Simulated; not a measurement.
# SnO₂: a line through an energy map

How does the energy of SnO2 (I4/m, No. 87; 12 atoms in the cell) vary with lattice constant a (and b), at lattice constant c = 3.616 Å?

Program: an electronic-structure code. Level of theory: DFT PBE, scalar-relativistic, plane waves, PAW. These are calculated values, not measurements.

1 further run of the same task is left out (set aside as unsound or not needed).

## (1) The system as given

The structure is tetragonal, space group I4/m (No. 87). Conventional cell: a = 10.807 Å, b = 10.807 Å, c = 3.228 Å, α = 90.00°, β = 90.00°, γ = 90.00°. Sn (site symmetry m) is surrounded by 6 O at 2.07 to 2.14 Å. O (site symmetry m) is surrounded by 3 Sn at 2.07 to 2.11 Å. O (site symmetry m) is surrounded by 3 Sn at 2.10 to 2.14 Å.

As a file:

```cif
data_structure
_symmetry_space_group_name_H-M 'P 1'
_symmetry_Int_Tables_number 1
_cell_length_a 7.8102
_cell_length_b 7.8102
_cell_length_c 7.8102
_cell_angle_alpha 92.448
_cell_angle_beta 92.448
_cell_angle_gamma 156.146
_cell_volume 188.51
loop_
_atom_site_label
_atom_site_type_symbol
_atom_site_fract_x
_atom_site_fract_y
_atom_site_fract_z
_atom_site_occupancy
Sn1 Sn 0.34940 0.16603 0.51543 1
Sn2 Sn 0.83397 0.34940 0.18338 1
Sn3 Sn 0.16603 0.65060 0.81662 1
Sn4 Sn 0.65060 0.83397 0.48457 1
O1 O 0.16049 0.45873 0.61922 1
O2 O 0.54127 0.16049 0.70176 1
O3 O 0.45873 0.83951 0.29824 1
O4 O 0.83951 0.54127 0.38078 1
O5 O 0.84373 0.79021 0.63395 1
O6 O 0.20979 0.84373 0.05352 1
O7 O 0.15627 0.20979 0.36605 1
O8 O 0.79021 0.15627 0.94648 1
```

It goes back to an entry of the Materials Project, which need not be the stable form.

This cell was relaxed beforehand with the same method: volume 15.71 Å³/atom, gap on the mesh 1.72 eV.

## (2) What is varied

The energy is mapped over the lattice constants a and c of the conventional cell.

- lattice constant a (and b): 5 values from 10.050 to 11.563 Å
- lattice constant c: 5 values from 2.841 to 3.616 Å

Nothing else is relaxed (fractional coordinates fixed). Energies count from the relaxed crystal. Points are written as (first, second).

## (3) Point (10.050 Å, 3.616 Å)

input.yaml reads:

```yaml
crystal:
  lattice:
    - [-5.02515, 5.02515, 1.8078]
    - [5.02515, -5.02515, 1.8078]
    - [5.02515, 5.02515, -1.8078]
  atoms:
    - { symbol: Sn, position: [0.3494020669, 0.1660259167, 0.5154279836] }
    - { symbol: Sn, position: [0.8339740833, 0.3494020669, 0.1833761502] }
    - { symbol: Sn, position: [0.1660259167, 0.6505979331, 0.8166238498] }
    - { symbol: Sn, position: [0.6505979331, 0.8339740833, 0.4845720164] }
    - { symbol: O, position: [0.1604917127, 0.4587329145, 0.6192246272] }
    - { symbol: O, position: [0.5412670855, 0.1604917127, 0.7017587982] }
    - { symbol: O, position: [0.4587329145, 0.8395082873, 0.2982412019] }
    - { symbol: O, position: [0.8395082873, 0.5412670855, 0.3807753728] }
    - { symbol: O, position: [0.843731647, 0.7902137866, 0.6339454336] }
    - { symbol: O, position: [0.2097862134, 0.843731647, 0.0535178604] }
    - { symbol: O, position: [0.156268353, 0.2097862134, 0.3660545664] }
    - { symbol: O, position: [0.7902137866, 0.156268353, 0.9464821396] }
basis:
  ecutwfc: 520.0
kpoints:
  mp_grid: { grid: [10, 10, 10] }
hamiltonian:
  xc: pbe
  pseudopotentials: { kind: paw, paw: { folder: soft_1 } }
scf:
  occupations: { method: gaussian, width: 0.05 }
output:
  forces: true
  stress: true
  eigenvalues: true
```

The run is started by

```console
dft run input.yaml --threads 4 --pin off --max-ram 8192MiB --backend cpu --events-out ev --progress --plain --runs-dir out
```

Standard output, cut to the lines that bear on the results:

```text
Warning: RAYON_NUM_THREADS=4 ignored (pool sized by the plan → 4); use --threads N
[...]
Pseudopotentials: kind: paw
Pseudopotential: Sn, paw, valence charge 14, recommended cutoff 420 eV (normal), <dir>
Pseudopotential: O, paw, valence charge 6, recommended cutoff 420 eV (normal), <dir>
Functional definition: PBE
[...]
Crystal: 12 atoms, lattice volume = 182.603 Å³
Basis set: ecut = 520 eV, 4919 PW (Γ), FFT grids on a1+a2, a2, a3, exchange–correlation on 54×120×120 points (8 copies of the dense FFT grid, shifted against one another)
Bands: 64, of which v1, the nominal top of the filled ones, is band 52 counted from 1 (51 counted from 0)
Symmetry: 8 space group operations
Space group: I4/m (ITA 87), of the structure as read, at distance tolerance 5.7e-5 Å
k-points: 144 of 1000
[...]
SCF iter   1: F=—  HF=-28635.311914 eV  |F-HF|=—  |Δ(HF+E_count)|=         —  Δρ=6.66e-2  dr2=6.91e0  ethr=3.10e-3  ⟨swp⟩=6.0  Hψ=38608  notcnv=0  defer=96
[...]
SCF iter  10: F=-28633.681113 eV  HF=-28633.681113 eV  |F-HF|=3.78e-9  |Δ(HF+E_count)|=   1.23e-7  Δρ=1.75e-6  dr2=5.95e-9  ethr=9.62e-11  ⟨swp⟩=12.0  Hψ=42448  notcnv=0
[...]
SCF converged after 10 iterations
Free energy (F): -28633.681113 eV
[...]
E sigma→0 (E₀):  -28633.681113 eV
Fermi energy:    6.404846 eV
[...]
--- Forces (eV/Å), atoms counted from 1 ---
  atom   1  Sn    -0.08997318    -0.68091696    -0.00000000
  atom   2  Sn    -0.68091696     0.08997318     0.00000000
  atom   3  Sn     0.68091696    -0.08997318     0.00000000
  atom   4  Sn     0.08997318     0.68091696     0.00000000
  atom   5  O     -0.86360784    -0.06218391     0.00000000
  atom   6  O     -0.06218391     0.86360784     0.00000000
  atom   7  O      0.06218391    -0.86360784     0.00000000
  atom   8  O      0.86360784     0.06218391    -0.00000000
[...]
--- Stress (GPa, compression-positive) ---
       11.292641       0.000000       0.000000
       -0.000000      11.292641       0.000000
        0.000000       0.000000     -13.438720
  P = ⅓ Tr σ = 3.0489 GPa (30.489 kbar)
--- Band table (eV; the first three rows and the last of 144) ---
[...]
```

Wall time 35 s (4 threads of Arm Neoverse V2, shared host); peak memory 1.7 GiB.

On the map this point reads 157 meV/atom.

## (4) Point (10.429 Å, 3.616 Å)

Changes to input.yaml since step 3:

```diff
@@ -2,5 +2,5 @@
   lattice:
-    - [-5.02515, 5.02515, 1.8078]
-    - [5.02515, -5.02515, 1.8078]
-    - [5.02515, 5.02515, -1.8078]
+    - [-5.2143, 5.2143, 1.8078]
+    - [5.2143, -5.2143, 1.8078]
+    - [5.2143, 5.2143, -1.8078]
   atoms:
```

The run is started by

```console
dft run input.yaml --threads 4 --pin off --max-ram 8192MiB --backend cpu --events-out ev --progress --plain --runs-dir out
```

Standard output, cut to the lines that bear on the results:

```text
Warning: RAYON_NUM_THREADS=4 ignored (pool sized by the plan → 4); use --threads N
[...]
[... 4 set-up lines as earlier in the session ...]
[...]
Crystal: 12 atoms, lattice volume = 196.609 Å³
Basis set: ecut = 520 eV, 5279 PW (Γ), FFT grids on a1+a2, a2, a3, exchange–correlation on 54×120×120 points (8 copies of the dense FFT grid, shifted against one another)
Bands: 64, of which v1, the nominal top of the filled ones, is band 52 counted from 1 (51 counted from 0)
[... 1 set-up line as earlier in the session ...]
Space group: I4/m (ITA 87), of the structure as read, at distance tolerance 5.8e-5 Å
k-points: 144 of 1000
[...]
SCF converged after 10 iterations
Free energy (F): -28634.120770 eV
[...]
E sigma→0 (E₀):  -28634.120770 eV
Fermi energy:    5.264974 eV
[...]
--- Forces (eV/Å), atoms counted from 1 ---
  atom   1  Sn     0.09482432    -0.38918164    -0.00000000
  atom   2  Sn    -0.38918164    -0.09482432     0.00000000
  atom   3  Sn     0.38918164     0.09482432     0.00000000
  atom   4  Sn    -0.09482432     0.38918164    -0.00000000
  atom   5  O     -0.24743261    -0.04754834    -0.00000000
  atom   6  O     -0.04754834     0.24743261     0.00000000
  atom   7  O      0.04754834    -0.24743261     0.00000000
  atom   8  O      0.24743261     0.04754834    -0.00000000
[...]
--- Stress (GPa, compression-positive) ---
       -0.370556       0.000000       0.000000
       -0.000000      -0.370556      -0.000000
        0.000000      -0.000000     -18.781418
  P = ⅓ Tr σ = -6.5075 GPa (-65.075 kbar)
--- Band table (eV; the first three rows and the last of 144) ---
[...]
```

It took 37 s on 4 threads of Arm Neoverse V2, shared host; peak memory 1.8 GiB.

Energy on the map's scale: 120 meV/atom.

## (5) Point (10.807 Å, 3.616 Å)

Changes to input.yaml since step 4:

```diff
@@ -2,5 +2,5 @@
   lattice:
-    - [-5.2143, 5.2143, 1.8078]
-    - [5.2143, -5.2143, 1.8078]
-    - [5.2143, 5.2143, -1.8078]
+    - [-5.4033993091, 5.4033993091, 1.8078]
+    - [5.4033993091, -5.4033993091, 1.8078]
+    - [5.4033993091, 5.4033993091, -1.8078]
   atoms:
```

The run is started by

```console
dft run input.yaml --threads 4 --pin off --max-ram 8192MiB --backend cpu --events-out ev --progress --plain --runs-dir out
```

Standard output, cut to the lines that bear on the results:

```text
Warning: RAYON_NUM_THREADS=4 ignored (pool sized by the plan → 4); use --threads N
[...]
[... 4 set-up lines as earlier in the session ...]
[...]
Crystal: 12 atoms, lattice volume = 211.127 Å³
Basis set: ecut = 520 eV, 5687 PW (Γ), FFT grids on a1+a2, a2, a3, exchange–correlation on 54×120×120 points (8 copies of the dense FFT grid, shifted against one another)
Bands: 64, of which v1, the nominal top of the filled ones, is band 52 counted from 1 (51 counted from 0)
[... 1 set-up line as earlier in the session ...]
Space group: I4/m (ITA 87), of the structure as read, at distance tolerance 6.0e-5 Å
k-points: 144 of 1000
[...]
SCF converged after 10 iterations
Free energy (F): -28633.712637 eV
[...]
E sigma→0 (E₀):  -28633.712637 eV
Fermi energy:    4.294634 eV
[...]
--- Forces (eV/Å), atoms counted from 1 ---
  atom   1  Sn     0.19742309    -0.19418983     0.00000000
  atom   2  Sn    -0.19418983    -0.19742309     0.00000000
  atom   3  Sn     0.19418983     0.19742309     0.00000000
  atom   4  Sn    -0.19742309     0.19418983    -0.00000000
  atom   5  O      0.02132179    -0.04155043     0.00000000
  atom   6  O     -0.04155043    -0.02132179     0.00000000
  atom   7  O      0.04155043     0.02132179     0.00000000
  atom   8  O     -0.02132179     0.04155043    -0.00000000
[...]
--- Stress (GPa, compression-positive) ---
       -8.042106      -0.000000       0.000000
        0.000000      -8.042106      -0.000000
        0.000000      -0.000000     -22.069479
  P = ⅓ Tr σ = -12.7179 GPa (-127.179 kbar)
--- Band table (eV; the first three rows and the last of 144) ---
[...]
```

It took 42 s on 4 threads of Arm Neoverse V2, shared host; peak memory 1.9 GiB.

That is 154 meV/atom from the zero.

## (6) The run at (11.185 Å, 3.616 Å)

Changes to input.yaml since step 5:

```diff
@@ -2,5 +2,5 @@
   lattice:
-    - [-5.4033993091, 5.4033993091, 1.8078]
-    - [5.4033993091, -5.4033993091, 1.8078]
-    - [5.4033993091, 5.4033993091, -1.8078]
+    - [-5.5925, 5.5925, 1.8078]
+    - [5.5925, -5.5925, 1.8078]
+    - [5.5925, 5.5925, -1.8078]
   atoms:
```

The run is started by

```console
dft run input.yaml --threads 4 --pin off --max-ram 8192MiB --backend cpu --events-out ev --progress --plain --runs-dir out
```

Standard output, cut to the lines that bear on the results:

```text
Warning: RAYON_NUM_THREADS=4 ignored (pool sized by the plan → 4); use --threads N
[...]
[... 4 set-up lines as earlier in the session ...]
[...]
Crystal: 12 atoms, lattice volume = 226.163 Å³
Basis set: ecut = 520 eV, 6071 PW (Γ), FFT grids on a1+a2, a2, a3, exchange–correlation on 54×128×128 points (8 copies of the dense FFT grid, shifted against one another)
Bands: 64, of which v1, the nominal top of the filled ones, is band 52 counted from 1 (51 counted from 0)
[... 1 set-up line as earlier in the session ...]
Space group: I4/m (ITA 87), of the structure as read, at distance tolerance 6.1e-5 Å
k-points: 144 of 1000
[...]
SCF converged after 10 iterations
Free energy (F): -28632.708568 eV
[...]
E sigma→0 (E₀):  -28632.708568 eV
Fermi energy:    3.448214 eV
[...]
--- Forces (eV/Å), atoms counted from 1 ---
  atom   1  Sn     0.24228679    -0.07310976     0.00000000
  atom   2  Sn    -0.07310976    -0.24228679     0.00000000
  atom   3  Sn     0.07310976     0.24228679     0.00000000
  atom   4  Sn    -0.24228679     0.07310976    -0.00000000
  atom   5  O      0.05251412    -0.04290781     0.00000000
  atom   6  O     -0.04290781    -0.05251412     0.00000000
  atom   7  O      0.04290781     0.05251412     0.00000000
  atom   8  O     -0.05251412     0.04290781    -0.00000000
[...]
--- Stress (GPa, compression-positive) ---
      -12.947465       0.000000       0.000000
       -0.000000     -12.947465       0.000000
        0.000000       0.000000     -23.841295
  P = ⅓ Tr σ = -16.5787 GPa (-165.787 kbar)
--- Band table (eV; the first three rows and the last of 144) ---
[...]
```

Wall time 44 s (4 threads of Arm Neoverse V2, shared host); peak memory 2 GiB.

Energy on the map's scale: 238 meV/atom.

## (7) Grid point (11.563 Å, 3.616 Å)

Changes to input.yaml since step 6:

```diff
@@ -2,5 +2,5 @@
   lattice:
-    - [-5.5925, 5.5925, 1.8078]
-    - [5.5925, -5.5925, 1.8078]
-    - [5.5925, 5.5925, -1.8078]
+    - [-5.78165, 5.78165, 1.8078]
+    - [5.78165, -5.78165, 1.8078]
+    - [5.78165, 5.78165, -1.8078]
   atoms:
```

The run is started by

```console
dft run input.yaml --threads 4 --pin off --max-ram 8192MiB --backend cpu --events-out ev --progress --plain --runs-dir out
```

Standard output, cut to the lines that bear on the results:

```text
Warning: RAYON_NUM_THREADS=4 ignored (pool sized by the plan → 4); use --threads N
[...]
[... 4 set-up lines as earlier in the session ...]
[...]
Crystal: 12 atoms, lattice volume = 241.721 Å³
Basis set: ecut = 520 eV, 6571 PW (Γ), FFT grids on a1+a2, a2, a3, exchange–correlation on 54×128×128 points (8 copies of the dense FFT grid, shifted against one another)
Bands: 64, of which v1, the nominal top of the filled ones, is band 52 counted from 1 (51 counted from 0)
[... 1 set-up line as earlier in the session ...]
Space group: I4/m (ITA 87), of the structure as read, at distance tolerance 6.2e-5 Å
k-points: 144 of 1000
[...]
SCF converged after 10 iterations
Free energy (F): -28631.292343 eV
[...]
E sigma→0 (E₀):  -28631.292343 eV
Entropy (-TS):   -0.000000 eV (-0.000 meV/atom)
Fermi energy:    2.703390 eV
[...]
--- Forces (eV/Å), atoms counted from 1 ---
  atom   1  Sn     0.25044441    -0.01025439    -0.00000000
  atom   2  Sn    -0.01025439    -0.25044441     0.00000000
  atom   3  Sn     0.01025439     0.25044441     0.00000000
  atom   4  Sn    -0.25044441     0.01025439    -0.00000000
  atom   5  O     -0.07202153    -0.05058134    -0.00000000
  atom   6  O     -0.05058134     0.07202153     0.00000000
  atom   7  O      0.05058134    -0.07202153     0.00000000
  atom   8  O      0.07202153     0.05058134     0.00000000
[...]
--- Stress (GPa, compression-positive) ---
      -15.944269       0.000000       0.000000
       -0.000000     -15.944269      -0.000000
        0.000000       0.000000     -24.507339
  P = ⅓ Tr σ = -18.7986 GPa (-187.986 kbar)
--- Band table (eV; the first three rows and the last of 144) ---
[...]
```

Run time: 43 s. Hardware: 4 threads of Arm Neoverse V2, shared host; peak memory 2.1 GiB.

On the map this point reads 356 meV/atom.

## (8) The line in numbers

```
lattice constant a (and b) (Å)  step  energy (meV/atom)  slope (meV/atom per Å)  pressure (GPa)  band gap on the k-mesh (eV)  largest force on an atom (eV/Å)
                        10.050     3                157                    −213             3.0                         1.43                             0.87
                        10.429     4                120                       7            −6.5                         1.08                             0.40
                        10.807     5                154                     163           −12.7                         0.74                             0.86
                        11.185     6                238                     272           −16.6                         0.47                             1.32
                        11.563     7                356                     347           −18.8                         0.26                             1.68
```

Energies count from the relaxed crystal. Slopes come from the forces (and the stress, where the cell changes), not from differences of energies.

What this shows: Along the line the energy is lowest at 10.429 Å, 120 meV/atom from the zero. Energies and slopes round the minimum, fitted together, put the minimum at 10.4134 Å, with a curvature of about 500 meV/atom per Å². The highest point computed, at 11.563 Å, lies 236 meV/atom above the lowest. This is one cut through a surface in two coordinates; the map's lowest point lies off it.

The gaps are Kohn-Sham values of a semilocal functional, not quasiparticle or optical gaps. Such gaps usually fall short of the measured ones. Spin-orbit coupling is left out, though the cell holds Sn; it can move the gap.
